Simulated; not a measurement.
# C6H16Cl2GeN2: a spread of methods and bases

How do the results and run time of C6H16Cl2GeN2 respond when the settings are drawn wide?

Computed with an electronic-structure code, Gaussian basis. Level: the settings change from run to run.

## (1) The relaxed structure

An earlier PBE0-D4 in a triple-zeta def2 set relaxation fixed the geometry.

27 atoms, charge 0, spin multiplicity 1.

Atoms are counted from 1 here; the program's logs count them from 0.

Bond lengths: C1–C2 1.519 Å, C1–H12 1.093 Å, C1–H13 1.092 Å, C1–H14 1.092 Å, C2–N3 1.453 Å, C2–H15 1.093 Å, C2–H16 1.101 Å, N3–C4 1.449 Å, N3–Ge5 1.804 Å, C4–H17 1.091 Å, C4–H18 1.100 Å, C4–H19 1.094 Å, Ge5–Cl6 2.159 Å, Ge5–Cl7 2.163 Å, Ge5–N8 1.818 Å, N8–C9 1.451 Å, N8–C10 1.460 Å, C9–H20 1.095 Å and more. Angles: C2–C1–H12 110.1°, C2–C1–H13 110.5°, C2–C1–H14 111.9°, H12–C1–H13 108.4°, H12–C1–H14 107.5°, H13–C1–H14 108.2°, C1–C2–N3 112.6°, C1–C2–H15 108.8°, C1–C2–H16 109.8°, N3–C2–H15 108.7°, N3–C2–H16 110.2°, H15–C2–H16 106.6°, C2–N3–C4 114.7°, C2–N3–Ge5 119.2°, C4–N3–Ge5 116.8°, N3–C4–H17 110.1°, N3–C4–H18 112.2°, N3–C4–H19 110.7° and more.

## (2) RPA/aug-cc-pVDZ

This run has unrestricted orbitals, relativity set to none.

in.yaml reads:

```yaml
crystal:
  periodic: [false, false, false]
  atoms:
    - {symbol: C, position_ang: [-2.250701, -0.643292, -2.511343]}
    - {symbol: C, position_ang: [-1.938329, 0.519070, -1.585450]}
    - {symbol: N, position_ang: [-0.637232, 0.393309, -0.950955]}
    - {symbol: C, position_ang: [0.490783, 0.623869, -1.830378]}
    - {symbol: Ge, position_ang: [-0.444034, 0.899177, 0.770083]}
    - {symbol: Cl, position_ang: [-2.112971, 0.072152, 1.862267]}
    - {symbol: Cl, position_ang: [-0.610684, 3.045227, 0.987139]}
    - {symbol: N, position_ang: [1.159305, 0.376666, 1.449008]}
    - {symbol: C, position_ang: [1.833710, 1.255933, 2.385602]}
    - {symbol: C, position_ang: [1.312877, -1.024271, 1.828497]}
    - {symbol: C, position_ang: [0.869773, -2.015849, 0.774294]}
    - {symbol: H, position_ang: [-3.245851, -0.521432, -2.945495]}
    - {symbol: H, position_ang: [-2.226613, -1.586600, -1.961743]}
    - {symbol: H, position_ang: [-1.538797, -0.710444, -3.336616]}
    - {symbol: H, position_ang: [-2.703921, 0.564929, -0.807071]}
    - {symbol: H, position_ang: [-1.998711, 1.466372, -2.143232]}
    - {symbol: H, position_ang: [1.421400, 0.601628, -1.261063]}
    - {symbol: H, position_ang: [0.424353, 1.593571, -2.344857]}
    - {symbol: H, position_ang: [0.552720, -0.159193, -2.592389]}
    - {symbol: H, position_ang: [2.903887, 1.023090, 2.382624]}
    - {symbol: H, position_ang: [1.468935, 1.142219, 3.416660]}
    - {symbol: H, position_ang: [1.715624, 2.298734, 2.096008]}
    - {symbol: H, position_ang: [0.790000, -1.232050, 2.775540]}
    - {symbol: H, position_ang: [2.380762, -1.173123, 2.029482]}
    - {symbol: H, position_ang: [1.091317, -3.028857, 1.116783]}
    - {symbol: H, position_ang: [-0.202730, -1.961999, 0.578855]}
    - {symbol: H, position_ang: [1.393428, -1.849235, -0.168851]}
basis:
  gaussian: {orbitals: aug-cc-pVDZ}
magnetization: {spin_polarized: true, initial_magnetization: 0}
hamiltonian: {xc: {name: HSE06}, pseudopotentials: {relativity: none}}
correlation: {method: rpa}
```

The run is started by

```
> dft run in.yaml --threads 11 --pin off --events-out ev --progress --plain --max-ram 174080MiB --backend cuda --devices 0, --max-vram 75GiB
```

Log:

```text
Functional definition: HSE06
  name "HSE06"
  cite "Heyd, Scuseria & Ernzerhof, J. Chem. Phys. 118, 8207 (2003) doi:10.1063/1.1564060"
  cite "Krukau, Vydrov, Izmaylov & Scuseria, J. Chem. Phys. 125, 224106 (2006) doi:10.1063/1.2404663"
  cite "Heyd & Scuseria, J. Chem. Phys. 120, 7274 (2004) doi:10.1063/1.1668634"
  cite "Ernzerhof & Perdew, J. Chem. Phys. 109, 3313 (1998) doi:10.1063/1.476928"
  cite "Perdew, Burke & Ernzerhof, Phys. Rev. Lett. 77, 3865 (1996) doi:10.1103/PhysRevLett.77.3865"
  parent pbe
  parameter a = 0.25
  parameter omega = 0.11/bohr
  # The whole range is PBE's own exchange, as in plane waves. The composition of these papers is wPBEh.
  exchange = pbe_x - a*pbe_x_sr(omega) + a*exact_x_sr(omega)
  correlation = pbe_c
4165 factors; integrals over basis functions are off by at most 7.2e-4 eV
404 factors; integrals over basis functions are off by at most 3.1e-7 eV
mean field evaluation 1: about -90975.7782 eV, gradient 7.4e1 eV
mean field evaluation 2: about -90975.7905 eV, gradient 7.4e1 eV
mean field evaluation 4: about -90998.6473 eV, gradient 2.9e1 eV
mean field evaluation 8: about -91002.6839 eV, gradient 7.6e-1 eV
mean field evaluation 16: about -91002.6890 eV, gradient 4.6e-4 eV
mean field -91002.68897822 eV, -3344.2871361117 hartree, gradient 3.2e-6 eV, S^2 0.000000; 0 other end points of the search recorded, 0 dependent functions left out
27 core orbitals not correlated: weight in the atoms' cores, before any rotation towards them, 1.000 or more for the frozen orbitals, at most 0.000 for the correlated occupied ones
reference -90881.91409556 eV, -3339.8487410378 hartree; 39, 39 occupied and 352, 352 virtual orbitals, 4165 factors
Total energy: -90950.99165255 eV, -3342.3872944348 hartree
```

Run time: 17 s. Hardware: 1 × H100 with 11 threads of AMD EPYC 7R13, shared host; peak host memory 3.5 GiB.

⟨S²⟩ 0.000.

## (3) revPBE/cc-pVTZ-DK

Set apart from the defaults: multiplicity 3, coordinates scaled by 0.96, D3(BJ) with three-body dispersion, relativity set to scalar, high accuracy, the search for lower states set to full.

in.yaml reads:

```yaml
crystal:
  periodic: [false, false, false]
  atoms:
    - {symbol: C, position_ang: [-2.160673, -0.617561, -2.410889]}
    - {symbol: C, position_ang: [-1.860795, 0.498307, -1.522032]}
    - {symbol: N, position_ang: [-0.611743, 0.377577, -0.912917]}
    - {symbol: C, position_ang: [0.471152, 0.598915, -1.757163]}
    - {symbol: Ge, position_ang: [-0.426272, 0.863210, 0.739280]}
    - {symbol: Cl, position_ang: [-2.028453, 0.069266, 1.787777]}
    - {symbol: Cl, position_ang: [-0.586257, 2.923418, 0.947654]}
    - {symbol: N, position_ang: [1.112933, 0.361599, 1.391048]}
    - {symbol: C, position_ang: [1.760361, 1.205695, 2.290178]}
    - {symbol: C, position_ang: [1.260362, -0.983300, 1.755357]}
    - {symbol: C, position_ang: [0.834982, -1.935215, 0.743322]}
    - {symbol: H, position_ang: [-3.116017, -0.500575, -2.827675]}
    - {symbol: H, position_ang: [-2.137548, -1.523136, -1.883273]}
    - {symbol: H, position_ang: [-1.477245, -0.682026, -3.203152]}
    - {symbol: H, position_ang: [-2.595764, 0.542331, -0.774788]}
    - {symbol: H, position_ang: [-1.918763, 1.407717, -2.057503]}
    - {symbol: H, position_ang: [1.364544, 0.577563, -1.210620]}
    - {symbol: H, position_ang: [0.407379, 1.529828, -2.251063]}
    - {symbol: H, position_ang: [0.530611, -0.152825, -2.488693]}
    - {symbol: H, position_ang: [2.787731, 0.982167, 2.287319]}
    - {symbol: H, position_ang: [1.410177, 1.096531, 3.279993]}
    - {symbol: H, position_ang: [1.646999, 2.206785, 2.012168]}
    - {symbol: H, position_ang: [0.758400, -1.182768, 2.664518]}
    - {symbol: H, position_ang: [2.285532, -1.126198, 1.948303]}
    - {symbol: H, position_ang: [1.047664, -2.907703, 1.072112]}
    - {symbol: H, position_ang: [-0.194620, -1.883519, 0.555700]}
    - {symbol: H, position_ang: [1.337691, -1.775265, -0.162097]}
basis:
  gaussian: {orbitals: cc-pVTZ-DK}
magnetization: {spin_polarized: true, initial_magnetization: 2}
hamiltonian: {xc: {name: revPBE}, dispersion: d3bjatm, pseudopotentials: {relativity: scalar}}
accuracy: high
scf: {lower_state_search: full}
```

The command is unchanged.

Log, shortened:

```text
Functional definition: revPBE
  name "revPBE"
  cite "Zhang & Yang, Phys. Rev. Lett. 80, 890 (1998) doi:10.1103/PhysRevLett.80.890"
  cite "Perdew, Burke & Ernzerhof, Phys. Rev. Lett. 77, 3865 (1996) doi:10.1103/PhysRevLett.77.3865"
[...]
10431 factors; integrals over basis functions are off by at most 9.8e-8 eV
[...]
mean field -91690.49845490 eV, -3369.5636681655 hartree, gradient 8.5e-8 eV, S^2 2.003373; 16 other end points of the search recorded, 0 dependent functions left out
reference -91690.49846202 eV, -3369.5636684270 hartree; 67, 65 occupied and 508, 510 virtual orbitals, 10431 factors
Total energy: -91692.75078298 eV, -3369.6464396958 hartree
Relativity: scalar
```

Wall time 47 s (1 × H100 with 11 threads of AMD EPYC 7R13, shared host); peak host memory 3 GiB.

⟨S²⟩ 2.003.

## (4) BHLYP/def2-SVPD

Options: atoms shaken by 0.15 Å, D3(BJ) dispersion.

in.yaml reads:

```yaml
crystal:
  periodic: [false, false, false]
  atoms:
    - {symbol: C, position_ang: [-2.072605, -0.658585, -2.706297]}
    - {symbol: C, position_ang: [-2.087096, 0.636897, -1.909849]}
    - {symbol: N, position_ang: [-0.849963, 0.328692, -1.044939]}
    - {symbol: C, position_ang: [0.372242, 0.843916, -1.819217]}
    - {symbol: Ge, position_ang: [-0.474946, 0.968424, 1.164157]}
    - {symbol: Cl, position_ang: [-2.141813, -0.032175, 1.997365]}
    - {symbol: Cl, position_ang: [-0.452117, 2.902429, 0.835329]}
    - {symbol: N, position_ang: [1.396601, 0.418844, 1.889089]}
    - {symbol: C, position_ang: [1.837083, 1.097802, 2.171675]}
    - {symbol: C, position_ang: [1.580612, -0.844014, 1.597606]}
    - {symbol: C, position_ang: [0.853561, -1.977432, 0.863294]}
    - {symbol: H, position_ang: [-3.246617, -0.374186, -3.000377]}
    - {symbol: H, position_ang: [-2.170290, -1.574655, -1.818509]}
    - {symbol: H, position_ang: [-1.639389, -0.643942, -3.385734]}
    - {symbol: H, position_ang: [-2.880469, 0.565950, -0.561782]}
    - {symbol: H, position_ang: [-1.921462, 1.503967, -2.309002]}
    - {symbol: H, position_ang: [1.327610, 0.846285, -1.164552]}
    - {symbol: H, position_ang: [0.540594, 1.655097, -2.378836]}
    - {symbol: H, position_ang: [0.508359, -0.084460, -2.657335]}
    - {symbol: H, position_ang: [2.952634, 1.117076, 2.391804]}
    - {symbol: H, position_ang: [1.467956, 0.927917, 3.228155]}
    - {symbol: H, position_ang: [1.863147, 2.362483, 2.226329]}
    - {symbol: H, position_ang: [0.685014, -1.022284, 2.610139]}
    - {symbol: H, position_ang: [2.359488, -1.067165, 1.888796]}
    - {symbol: H, position_ang: [1.098626, -3.195839, 1.125564]}
    - {symbol: H, position_ang: [-0.162448, -1.771856, 0.159536]}
    - {symbol: H, position_ang: [1.241957, -1.737360, 0.137210]}
basis:
  gaussian: {orbitals: def2-SVPD}
hamiltonian: {xc: {name: BHLYP}, dispersion: d3bj}
```

The command is unchanged.

Log:

```text
Functional definition: BHLYP
  name "BHLYP"
  cite "Becke, J. Chem. Phys. 98, 1372 (1993) doi:10.1063/1.464304"
  cite "Becke, Phys. Rev. A 38, 3098 (1988) doi:10.1103/PhysRevA.38.3098"
  cite "Lee, Yang & Parr, Phys. Rev. B 37, 785 (1988) doi:10.1103/PhysRevB.37.785"
  parameter a = 0.5
  exchange = (1 - a)*b88_x + a*exact_x
  correlation = lyp_c
3703 factors; their error is unknown
mean field evaluation 1: about -90936.8713 eV, gradient 9.6e1 eV
mean field evaluation 2: about -90889.6871 eV, gradient 1.6e2 eV
mean field evaluation 4: about -90957.9368 eV, gradient 8.8e0 eV
mean field evaluation 8: about -90958.1428 eV, gradient 2.4e-1 eV
mean field evaluation 16: about -90958.8801 eV, gradient 4.9e-1 eV
mean field evaluation 32: about -90958.8087 eV, gradient 9.5e-1 eV
mean field -90958.88051858 eV, -3342.6772049141 hartree, gradient 2.3e-5 eV, S^2 0.000000; 2 other end points of the search recorded, 0 dependent functions left out
reference -90958.88079939 eV, -3342.6772152338 hartree; 66, 66 occupied and 314, 314 virtual orbitals, 3703 factors
Total energy: -90960.11971504 eV, -3342.7227445443 hartree
```

It took 14 s on 1 × H100 with 11 threads of AMD EPYC 7R13, shared host.

## (5) B3LYP/def2-mTZVPP

in.yaml reads:

```yaml
crystal:
  periodic: [false, false, false]
  atoms:
    - {symbol: C, position_ang: [-2.250701, -0.643292, -2.511343]}
    - {symbol: C, position_ang: [-1.938329, 0.519070, -1.585450]}
    - {symbol: N, position_ang: [-0.637232, 0.393309, -0.950955]}
    - {symbol: C, position_ang: [0.490783, 0.623869, -1.830378]}
    - {symbol: Ge, position_ang: [-0.444034, 0.899177, 0.770083]}
    - {symbol: Cl, position_ang: [-2.112971, 0.072152, 1.862267]}
    - {symbol: Cl, position_ang: [-0.610684, 3.045227, 0.987139]}
    - {symbol: N, position_ang: [1.159305, 0.376666, 1.449008]}
    - {symbol: C, position_ang: [1.833710, 1.255933, 2.385602]}
    - {symbol: C, position_ang: [1.312877, -1.024271, 1.828497]}
    - {symbol: C, position_ang: [0.869773, -2.015849, 0.774294]}
    - {symbol: H, position_ang: [-3.245851, -0.521432, -2.945495]}
    - {symbol: H, position_ang: [-2.226613, -1.586600, -1.961743]}
    - {symbol: H, position_ang: [-1.538797, -0.710444, -3.336616]}
    - {symbol: H, position_ang: [-2.703921, 0.564929, -0.807071]}
    - {symbol: H, position_ang: [-1.998711, 1.466372, -2.143232]}
    - {symbol: H, position_ang: [1.421400, 0.601628, -1.261063]}
    - {symbol: H, position_ang: [0.424353, 1.593571, -2.344857]}
    - {symbol: H, position_ang: [0.552720, -0.159193, -2.592389]}
    - {symbol: H, position_ang: [2.903887, 1.023090, 2.382624]}
    - {symbol: H, position_ang: [1.468935, 1.142219, 3.416660]}
    - {symbol: H, position_ang: [1.715624, 2.298734, 2.096008]}
    - {symbol: H, position_ang: [0.790000, -1.232050, 2.775540]}
    - {symbol: H, position_ang: [2.380762, -1.173123, 2.029482]}
    - {symbol: H, position_ang: [1.091317, -3.028857, 1.116783]}
    - {symbol: H, position_ang: [-0.202730, -1.961999, 0.578855]}
    - {symbol: H, position_ang: [1.393428, -1.849235, -0.168851]}
basis:
  gaussian: {orbitals: def2-mTZVPP}
hamiltonian: {xc: {name: B3LYP}}
output: {forces: true}
```

Same command.

Log, shortened:

```text
Functional definition: B3LYP
  name "B3LYP"
  cite "Stephens, Devlin, Chabalowski & Frisch, J. Phys. Chem. 98, 11623 (1994) doi:10.1021/j100096a001"
  cite "Becke, Phys. Rev. A 38, 3098 (1988) doi:10.1103/PhysRevA.38.3098"
  cite "Lee, Yang & Parr, Phys. Rev. B 37, 785 (1988) doi:10.1103/PhysRevB.37.785"
  cite "Vosko, Wilk & Nusair, Can. J. Phys. 58, 1200 (1980) doi:10.1139/p80-159"
[...]
3076 factors; integrals over basis functions are off by at most 1.3e-3 eV
[...]
mean field -91035.40699474 eV, -3345.4895010415 hartree, gradient 1.8e-5 eV, S^2 0.000000; 0 other end points of the search recorded, 0 dependent functions left out
[...]
reference -91035.40739208 eV, -3345.4895156434 hartree; 66, 66 occupied and 266, 266 virtual orbitals, 3076 factors
Total energy: -91035.40739208 eV, -3345.4895156434 hartree
[...]
Atom 17 at     0.424353     1.593571    -2.344857 Å, force     0.011516     0.000854    -0.009595 eV/Å
Atom 18 at     0.552720    -0.159193    -2.592389 Å, force     0.015248     0.009105    -0.008755 eV/Å
Atom 19 at     2.903887     1.023090     2.382624 Å, force     0.007223     0.015516     0.010485 eV/Å
Atom 20 at     1.468935     1.142219     3.416660 Å, force     0.010060     0.009973     0.009820 eV/Å
Atom 21 at     1.715624     2.298734     2.096008 Å, force     0.026804    -0.014653     0.021705 eV/Å
Atom 22 at     0.790000    -1.232050     2.775540 Å, force     0.011759    -0.005334    -0.006557 eV/Å
Atom 23 at     2.380762    -1.173123     2.029482 Å, force    -0.011891    -0.019388    -0.002251 eV/Å
Atom 24 at     1.091317    -3.028857     1.116783 Å, force     0.005395    -0.023253    -0.003734 eV/Å
Atom 25 at    -0.202730    -1.961999     0.578855 Å, force     0.035455    -0.038204    -0.000862 eV/Å
Atom 26 at     1.393428    -1.849235    -0.168851 Å, force     0.002466    -0.019952    -0.000423 eV/Å
Dipole moment:     0.391067    -0.298809    -0.256846 e Å
```

Run time: 16 s. Hardware: 1 × H100 with 11 threads of AMD EPYC 7R13, shared host.

Largest force 0.603 eV/Å, dipole 2.67 D.

## (6) PBE-QIDH/aug-cc-pVTZ

Set apart from the defaults: the search for lower states set to off.

Changes to in.yaml since step 5:

```diff
@@ -31,4 +31,5 @@
 basis:
-  gaussian: {orbitals: def2-mTZVPP}
-hamiltonian: {xc: {name: B3LYP}}
+  gaussian: {orbitals: aug-cc-pVTZ}
+hamiltonian: {xc: {name: PBE-QIDH}}
+scf: {lower_state_search: off}
 output: {forces: true}
```

Same command.

Log, shortened:

```text
Functional definition: PBE-QIDH
  name "PBE-QIDH"
  cite "Brémond, Sancho-García, Pérez-Jiménez & Adamo, J. Chem. Phys. 141, 031101 (2014) doi:10.1063/1.4890314"
  cite "Perdew, Burke & Ernzerhof, Phys. Rev. Lett. 77, 3865 (1996) doi:10.1103/PhysRevLett.77.3865"
[...]
5044 factors; integrals over basis functions are off by at most 1.1e-3 eV
[...]
mean field -90972.84907193 eV, -3343.1905397817 hartree, gradient 5.9e-6 eV, S^2 0.000000; 0 other end points of the search recorded, 0 dependent functions left out
27 core orbitals not correlated: weight in the atoms' cores, before any rotation towards them, 1.000 or more for the frozen orbitals, at most 0.000 for the correlated occupied ones
reference -90972.84910145 eV, -3343.1905408663 hartree; 39, 39 occupied and 829, 829 virtual orbitals, 5044 factors
second order -64.64321996 eV of doubles, -0.00000000 eV of singles
[...]
Atom 18 at     0.552720    -0.159193    -2.592389 Å, force    -0.028939     0.123321     0.127963 eV/Å
Atom 19 at     2.903887     1.023090     2.382624 Å, force    -0.182965     0.021868    -0.008752 eV/Å
Atom 20 at     1.468935     1.142219     3.416660 Å, force     0.045088     0.002853    -0.177029 eV/Å
Atom 21 at     1.715624     2.298734     2.096008 Å, force     0.001894    -0.165211     0.032367 eV/Å
Atom 22 at     0.790000    -1.232050     2.775540 Å, force     0.071536     0.045608    -0.160901 eV/Å
Atom 23 at     2.380762    -1.173123     2.029482 Å, force    -0.170262     0.034824    -0.042876 eV/Å
Atom 24 at     1.091317    -3.028857     1.116783 Å, force    -0.028314     0.159491    -0.041318 eV/Å
Atom 25 at    -0.202730    -1.961999     0.578855 Å, force     0.155360     0.017379     0.040076 eV/Å
Atom 26 at     1.393428    -1.849235    -0.168851 Å, force    -0.075268    -0.008803     0.151295 eV/Å
Dipole moment:     0.370046    -0.292208    -0.247455 e Å
Checks for a lower state left out: starts, cluster_reference, orbital_swaps, neighbouring_geometries, increment
```

It took 31 s on 1 × H100 with 11 threads of AMD EPYC 7R13, shared host; peak host memory 16 GiB.

Largest force 0.317 eV/Å, dipole 2.56 D.

## (7) PBE/def2-TZVP

Set apart from the defaults: D3(BJ) dispersion.

Changes to in.yaml since step 6:

```diff
@@ -31,5 +31,4 @@
 basis:
-  gaussian: {orbitals: aug-cc-pVTZ}
-hamiltonian: {xc: {name: PBE-QIDH}}
-scf: {lower_state_search: off}
+  gaussian: {orbitals: def2-TZVP}
+hamiltonian: {xc: {name: PBE}, dispersion: d3bj}
 output: {forces: true}
```

Launched as before.

Log, shortened:

```text
Functional definition: PBE
  name "PBE"
  cite "Perdew, Burke & Ernzerhof, Phys. Rev. Lett. 77, 3865 (1996) doi:10.1103/PhysRevLett.77.3865"
  parent pbe
[...]
2964 factors; their error is unknown
[...]
mean field -91002.32410163 eV, -3344.2737271441 hartree, gradient 1.0e-5 eV, S^2 0.000000; 0 other end points of the search recorded, 0 dependent functions left out
[...]
reference -91002.32416726 eV, -3344.2737295562 hartree; 66, 66 occupied and 400, 400 virtual orbitals, 2964 factors
Total energy: -91003.21433378 eV, -3344.3064425722 hartree
Atom 0 at    -2.250701    -0.643292    -2.511343 Å, force    -0.009958    -0.016093    -0.021405 eV/Å
Atom 1 at    -1.938329     0.519070    -1.585450 Å, force    -0.086860    -0.004378    -0.026637 eV/Å
Atom 2 at    -0.637232     0.393309    -0.950955 Å, force     0.006318    -0.243835    -0.135290 eV/Å
[...]
Atom 17 at     0.424353     1.593571    -2.344857 Å, force    -0.007013     0.226550    -0.129990 eV/Å
Atom 18 at     0.552720    -0.159193    -2.592389 Å, force     0.015657    -0.176698    -0.179663 eV/Å
Atom 19 at     2.903887     1.023090     2.382624 Å, force     0.244070    -0.053960     0.003718 eV/Å
Atom 20 at     1.468935     1.142219     3.416660 Å, force    -0.072611    -0.017328     0.248624 eV/Å
Atom 21 at     1.715624     2.298734     2.096008 Å, force    -0.031806     0.234411    -0.062962 eV/Å
Atom 22 at     0.790000    -1.232050     2.775540 Å, force    -0.115457    -0.055485     0.230667 eV/Å
Atom 23 at     2.380762    -1.173123     2.029482 Å, force     0.245408    -0.028259     0.053770 eV/Å
Atom 24 at     1.091317    -3.028857     1.116783 Å, force     0.046547    -0.224174     0.067873 eV/Å
Atom 25 at    -0.202730    -1.961999     0.578855 Å, force    -0.228021     0.012920    -0.044510 eV/Å
Atom 26 at     1.393428    -1.849235    -0.168851 Å, force     0.109946     0.031052    -0.207045 eV/Å
Dipole moment:     0.365643    -0.290997    -0.246029 e Å
```

Run time: 8 s. Hardware: 1 × H100 with 11 threads of AMD EPYC 7R13, shared host.

Largest force 0.439 eV/Å, dipole 2.54 D.

[end of part 1 of 2]
